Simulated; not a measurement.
# CaNi2: one candidate structure, part 2 of 2

Aim: relax CaNi2 from this start, structure listed in a database for this formula (Fd-3m, No. 227), and see where it ends.

DFT PBE, scalar-relativistic, plane waves, PAW. Earlier steps stand in the parts before.

## Step 3: Full relaxation

File input.yaml:

```yaml
crystal:
  lattice:
    - [0.0, 3.5626648874, 3.5626648874]
    - [3.5626648874, 0.0, 3.5626648874]
    - [3.5626648874, 3.5626648874, 0.0]
  atoms:
    - { symbol: Ca, position: [0.0, 0.0, 0.0] }
    - { symbol: Ca, position: [0.25, 0.25, 0.25] }
    - { symbol: Ni, position: [0.625, 0.625, 0.625] }
    - { symbol: Ni, position: [0.125, 0.625, 0.625] }
    - { symbol: Ni, position: [0.625, 0.125, 0.625] }
    - { symbol: Ni, position: [0.625, 0.625, 0.125] }
basis:
  ecutwfc: 420
kpoints:
  mp_grid: { grid: [10, 10, 10] }
hamiltonian:
  xc: pbe
scf:
  occupations: { method: gaussian, width: 0.1 }
output:
  forces: true
  stress: true
  eigenvalues: true
  write_density: true
  write_potential: true
  elf: true
  volumetric_format: npy
relax:
  adjacent_minimum: "off"
  f_tol: 0.01
  max_steps: 80
  cell: { stress_tol: 0.05 }
```

Launch:

```
> dft run input.yaml --threads 1 --pin off --max-ram 2560MiB --backend cpu --events-out ev --progress --plain --runs-dir out
```

The program printed, shortened:

```text
Warning: RAYON_NUM_THREADS=1 ignored (pool sized by the plan → 1); use --threads N
[...]
Pseudopotentials: kind: paw
Pseudopotential: Ca, paw, valence charge 10, recommended cutoff 420 eV (normal), Ca.paw
Pseudopotential: Ni, paw, valence charge 18, recommended cutoff 420 eV (normal), Ni.paw
Functional definition: PBE
[...]
Crystal: 6 atoms, lattice volume = 90.439 Å³
Basis set: ecut = 420 eV, 1807 PW (Γ), exchange–correlation on 72×72×72 points (8 copies of the dense FFT grid, shifted against one another)
Bands: 56, of which v1, the nominal top of the filled ones, is band 46 counted from 1 (45 counted from 0)
Symmetry: 48 space group operations
Space group: Fd-3m (ITA 227), of the structure as read, at distance tolerance 4.5e-5 Å
k-points: 47 of 1000
[...]
SCF iter   1: F=—  HF=-26993.739891 eV  |F-HF|=—  |Δ(HF+E_count)|=         —  Δρ=6.36e-3  dr2=1.00e-2  ethr=1.77e-3  ⟨swp⟩=8.9  Hψ=11237  notcnv=0
[...]
        0.018998       0.000000       0.000000
        0.000000       0.018998       0.000000
        0.000000       0.000000       0.018998
  P = ⅓ Tr σ = 0.0190 GPa (0.190 kbar)
--- Band table (eV; the first three rows and the last of 47) ---
[...]
--- Relaxed structure (3 steps of the walk, 3 accepted, 1 SCFs on fresh bases) ---
  F+E_penalty+E_count = -26993.76494414 eV   max|allowed force component| = 1.118e-17 eV/Å   (the final SCF, on the basis selected at the relaxed cell)
  cell:  # Å, volume = 93.1801 Å³
    - [-4.331066227961252e-34, 3.598302695990848, 3.598302695990848]
    - [3.598302695990848, -3.184607520559737e-35, 3.598302695990848]
    - [3.598302695990848, 3.598302695990848, 7.069828695642632e-34]
  atoms:
    - { symbol: Ca, position: [-5.335949276935289e-34, 6.323740432326088e-34, 3.641453380443042e-34] }
    - { symbol: Ca, position: [0.25, 0.25, 0.25] }
    - { symbol: Ni, position: [0.625, 0.625, 0.625] }
    - { symbol: Ni, position: [0.125, 0.625, 0.625] }
    - { symbol: Ni, position: [0.625, 0.125, 0.625] }
    - { symbol: Ni, position: [0.625, 0.625, 0.125] }
```

It took 54 s on 1 thread of Intel Xeon Platinum 8488C (Sapphire Rapids), shared host; peak memory 0.53 GiB.

The steps of the relaxation:

| step | energy from step 1 (eV/cell) | largest force component (eV/Å) | pressure (GPa) | volume (Å³) |
| --- | --- | --- | --- | --- |
| 1 | 0.0000 | 0.0000 | 2.95 | 90.44 |
| 2 | -0.0238 | 0.0000 | 0.46 | 92.74 |
| 3 | -0.0244 | 0.0000 | 0.02 | 93.18 |
| 4 | -0.0248 | 0.0000 | 0.02 | 93.18 |

Step 1 is the start. Step 4 repeats the geometry before it on a plane-wave basis chosen anew for that cell, so its energy need not be comparable with the rows above.

Lengths and angles in the start's conventional setting:

|  | before | after | change |
| --- | --- | --- | --- |
| a (Å) | 7.125 | 7.197 | +1.0 % |
| b (Å) | 7.125 | 7.197 | +1.0 % |
| c (Å) | 7.125 | 7.197 | +1.0 % |
| volume (Å³/atom) | 15.07 | 15.53 | +3.0 % |
| shortest distance (Å) | 2.519 | 2.544 | +1.0 % |
| space group (0.01 Å) | Fd-3m | Fd-3m | same |

Forces and stress were held to the start's 48 operations: a distortion of lower symmetry was not tested.

Axes a, b and c in the maps are those of this run's conventional cell (a, b, c = 7.197, 7.197, 7.197 Å).

Density in a lattice plane of the grid's cell (edges 7.20 and 7.20 Å, at 0.125 of the third edge), which holds Ni.

Values in e/Å³, 12 rows by 12 columns:
```
 0.27  0.16  0.15  0.46 12.22 12.12  0.46  0.19  0.15  0.11  0.08  0.13
 0.11  0.15  0.19  0.46 12.03 12.22  0.46  0.15  0.16  0.27  0.13  0.08
 0.19  0.46  0.46  0.31  0.46  0.46  0.19  0.11  0.27  0.74  0.27  0.11
 0.46 12.23 12.12  0.46  0.19  0.15  0.11  0.08  0.13  0.27  0.16  0.15
 0.46 12.03 12.23  0.46  0.15  0.16  0.27  0.13  0.08  0.11  0.15  0.19
 0.31  0.46  0.46  0.19  0.11  0.27  0.74  0.27  0.11  0.19  0.46  0.46
 0.46  0.19  0.15  0.11  0.08  0.13  0.27  0.16  0.15  0.46 12.22 12.12
 0.46  0.15  0.16  0.27  0.13  0.08  0.11  0.15  0.19  0.46 12.03 12.22
 0.19  0.11  0.27  0.74  0.27  0.11  0.19  0.46  0.46  0.31  0.46  0.46
 0.11  0.08  0.13  0.27  0.16  0.15  0.46 12.23 12.12  0.46  0.19  0.15
 0.27  0.13  0.08  0.11  0.15  0.19  0.46 12.03 12.23  0.46  0.15  0.16
 0.74  0.27  0.11  0.19  0.46  0.46  0.31  0.46  0.46  0.19  0.11  0.27
```
Columns run along the first of these edges and rows up along the second, over one cell in 12 and 12 even steps from the bottom left corner. Atoms in the plane (fractional): Ni at (0.12, 0.62), Ni at (0.62, 0.12), Ni at (0.38, 0.87), Ni at (0.87, 0.38).

ELF in the same plane.

Ten even steps from '0' (0.04) to '9' (0.60):
```
641124334542244444421015
110243247974235421100001
112453247974234201110000
444444224543342114651012
432223432223441027872014
334542244444421015641124
247974235421100001110243
247974234201110000112453
224543342114651012444444
432223441027863014432223
244444421015641124334542
235421100001110243247974
234201110000112453247974
342114651012444444224543
441027872014432223432223
421015641124334542244444
100001110243247974235421
110000112453247974234201
651012444444224543342114
863014432223432223441027
```
Columns run along the first of these edges and rows up along the second, over one cell in 24 and 20 even steps from the bottom left corner. Atoms in the plane (fractional): Ni at (0.12, 0.62), Ni at (0.62, 0.12), Ni at (0.38, 0.87), Ni at (0.87, 0.38).

Both are smooth fields of the valence electrons: close to the nuclei they are not physical.

## Step 4: Changed: ecutwfc 36.7 Ry, occupations.method tetrahedron, n_extra_bands 2, width left out

File input.yaml:

```yaml
crystal:
  lattice:
    - [0.0, 3.598302696, 3.598302696]
    - [3.598302696, 0.0, 3.598302696]
    - [3.598302696, 3.598302696, 0.0]
  atoms:
    - { symbol: Ca, position: [0.0, 0.0, 0.0] }
    - { symbol: Ca, position: [0.25, 0.25, 0.25] }
    - { symbol: Ni, position: [0.625, 0.625, 0.625] }
    - { symbol: Ni, position: [0.125, 0.625, 0.625] }
    - { symbol: Ni, position: [0.625, 0.125, 0.625] }
    - { symbol: Ni, position: [0.625, 0.625, 0.125] }
basis:
  ecutwfc: "36.7 Ry"
kpoints:
  mp_grid: { grid: [10, 10, 10] }
hamiltonian:
  xc: pbe
scf:
  occupations: { method: tetrahedron }
  n_extra_bands: 2
output:
  forces: true
  eigenvalues: true
  stress: true
```

Launch:

```
> dft run input.yaml --threads 1 --pin off --max-ram 2560MiB --backend cpu --events-out ev --progress --plain --runs-dir out
```

The program printed, shortened:

```text
Warning: output.forces, output.stress, relax.cell or npt_langevin: where a Kohn–Sham band that disperses or a degenerate level is filled in part under the method tetrahedron, the forces or the stress that this run publishes need not agree with its energy (scf.occupations.method in the [...]
Warning: RAYON_NUM_THREADS=1 ignored (pool sized by the plan → 1); use --threads N
scf.n_extra_bands = 2 over 46 filled bands (N_el = 92.0): the run solves 48 bands
[...]
[... 4 set-up lines as earlier in the session ...]
[...]
Crystal: 6 atoms, lattice volume = 93.180 Å³
Basis set: ecut = 499.3289376138798 eV, 2397 PW (Γ), exchange–correlation on 80×80×80 points (8 copies of the dense FFT grid, shifted against one another)
Bands: 48, of which v1, the nominal top of the filled ones, is band 46 counted from 1 (45 counted from 0)
[... 1 set-up line as earlier in the session ...]
[...]
SCF converged after 8 iterations
Stability not checked: this state was not tested for a lower state beside it, because cold or Methfessel-Paxton smearing, or corrected tetrahedra, fill the levels in a way that the test cannot read (fill_not_monotonic; see scf.lower_state_search)
Free energy (F): -26993.754868 eV
[...]
E sigma→0 (E₀):  -26993.754868 eV
Entropy (-TS):   -0.000004 eV (-0.001 meV/atom)
Fermi energy:    13.147309 eV
[...]
--- Forces (eV/Å), atoms counted from 1 ---
  atom   1  Ca    -0.00000000    -0.00000000     0.00000000
  atom   2  Ca    -0.00000000     0.00000000    -0.00000000
  atom   3  Ni     0.00000000    -0.00000000     0.00000000
  atom   4  Ni     0.00000000    -0.00000000     0.00000000
  atom   5  Ni     0.00000000    -0.00000000     0.00000000
  atom   6  Ni     0.00000000    -0.00000000    -0.00000000
[...]
--- Stress (GPa, compression-positive) ---
       -0.026019       0.000000      -0.000000
        0.000000      -0.026019      -0.000000
       -0.000000      -0.000000      -0.026019
  P = ⅓ Tr σ = -0.0260 GPa (-0.260 kbar)
--- Band table (eV; the first three rows and the last of 47) ---
[...]
```

Run time: 19 s. Hardware: 1 thread of Intel Xeon Platinum 8488C (Sapphire Rapids), shared host; peak memory 0.54 GiB.

```
    run     ending        energy change  pressure (GPa)  gap (eV)  force (eV/Å)  cycles  time
 step 3  converged                    0             0.0      0.00          0.00       -  54 s
variant  converged  -1.0 meV/atom (σ→0)             0.0      0.00          0.00       8  19 s
```

Changing the cutoff, smearing and band count moves the energy by -1.0 meV/atom (σ→0 values). More than one kind of setting changed, and this run alone doesn't tell their shares apart.

## Step 5: Results

The summary covers parts 1 to 2. Changes of volume or cell count from the first structure of part 1.

Formation energies count from the elements, computed with the same settings in runs not shown here.

```
                          quantity                                                                      value
               cell (conventional)  a = 7.197 Å, b = 7.197 Å, c = 7.197 Å, α = 90.00°, β = 90.00°, γ = 90.00°
                       space group                                                            Fd-3m (No. 227)
                            volume                                                              15.53 Å³/atom
                   gap on the mesh                                                               none (metal)
formation energy from the elements                                                             -0.190 eV/atom
```

The space group stayed Fd-3m, and from the first guess the volume went from 15.07 to 15.53 Å³/atom. With -0.19 eV/atom it lies under the elements, which doesn't yet make it stable against other compounds of them. A spin-polarised run here lost its starting moments, which speaks against magnetism, though one start doesn't rule it out.
